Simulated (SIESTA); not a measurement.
# GaGe in SIESTA: the effect of target pressure

The system is GaGe.

```
Ge Ga
1.0
     0.00000    2.89784    2.89784
     2.89784    0.00000    2.89784
     2.89784    2.89784    0.00000
Ge Ga
1 1
Direct
  0.00000 0.00000 0.00000
  0.25000 0.25000 0.25000
```

The cell comes from a database or a generator and needn't be the stable form of this composition.

Alike in all runs:

| Item | Value |
| --- | --- |
| Program | SIESTA 5.4.2 |
| Task | relaxation of cell and atoms |
| Functional | PBEsol |
| Potentials or basis | PseudoDojo 0.4 standard (PBEsol files) |
| Basis | DZP (energy shift 0.003 Ry; two zetas on semicore shells) |
| Grid cutoff | 800 Ry |
| Energy shift | 0.003 Ry |
| k mesh | 6 × 6 × 6 |
| Occupations | fermi-dirac, width 0.05 eV |
| Spin | no spin polarisation |

Each run relaxes the cell or the atoms first.

```csv
target pressure,target pressure,relaxed volume (Å³/atom)
0 GPa,-,?
5 GPa,5 GPa,21.84
10 GPa,10 GPa,20.59
20 GPa,20 GPa,18.78
```

Question: What does the run with target pressure 0 GPa give?

Answer: Relaxed volume 23.55 Å³/atom.

Worked out: A straight line through the other rows of the relaxed volume, of slope -0.201 Å³/atom per GPa, extrapolates to 22.74 Å³/atom, against the run's 23.55.

Caveats: the basis of atomic orbitals isn't converged, which shifts pressures, moduli and gaps; the volume moved by over 15 % (some runs).

Timing: 4 timed runs behind this (PBEsol cell relaxation; inputs of 2 atoms) took 4 to 14 min of wall time each, on one thread of Arm Neoverse V1. Launch command of the longest: `siesta < GaGe.fdf > GaGe.out 2>&1`. The hosts were shared with other jobs, which can slow a run.
